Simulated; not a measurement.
# CeGe2Au2: equation of state with PBEsol

CeGe2Au2:

```
Au Ce Ge
1.0
    -2.22387    2.22387    5.19781
     2.22387   -2.22387    5.19781
     2.22387    2.22387   -5.19781
Au Ce Ge
2 1 2
Direct
  0.25000 0.75000 0.50000
  0.75000 0.25000 0.50000
  0.00000 0.00000 0.00000
  0.38248 0.38248 0.00000
  0.61752 0.61752 0.00000
```

The cell is a database's computed one.

| Property | Result |
| --- | --- |
| Program | unnamed code |
| Task | equation of state |
| Functional | PBEsol |
| Potentials or basis | built-in PAW |
| Cutoff | 420 eV |
| Density cutoff | 1680 eV |
| k mesh | 8 × 8 × 8 |
| Occupations | fermi-dirac, width 0.05 eV |
| Spin | collinear spin, ferromagnetic start |
| Starting moments | [0.0, 0.0, 1.0, 0.0, 0.0] μB |

- Equilibrium volume: 19.88 Å³/atom
- Bulk modulus at fixed shape and positions: 108 GPa
- Pressure derivative of the bulk modulus: 5.4

Energy against volume, from the lowest point:
```
volume (Å³/atom)  energy (meV/atom)
          19.331               5.04
          19.742               0.00
          20.154               0.94
          20.565               7.11
          20.976              17.88
          21.388              32.67
          21.799              50.97
```

All runs of the series together: 5.3 min on 2 threads of Arm Neoverse V2, on a shared host.

Caveat: the cell was scaled at fixed shape and fractional positions, which overstates the stiffness of a crystal with free parameters, most of all of layers and chains; without U or exact exchange the f levels are misplaced, which can close gaps and shift moments and volumes. The state reached can hang on the start; a lower one may exist.
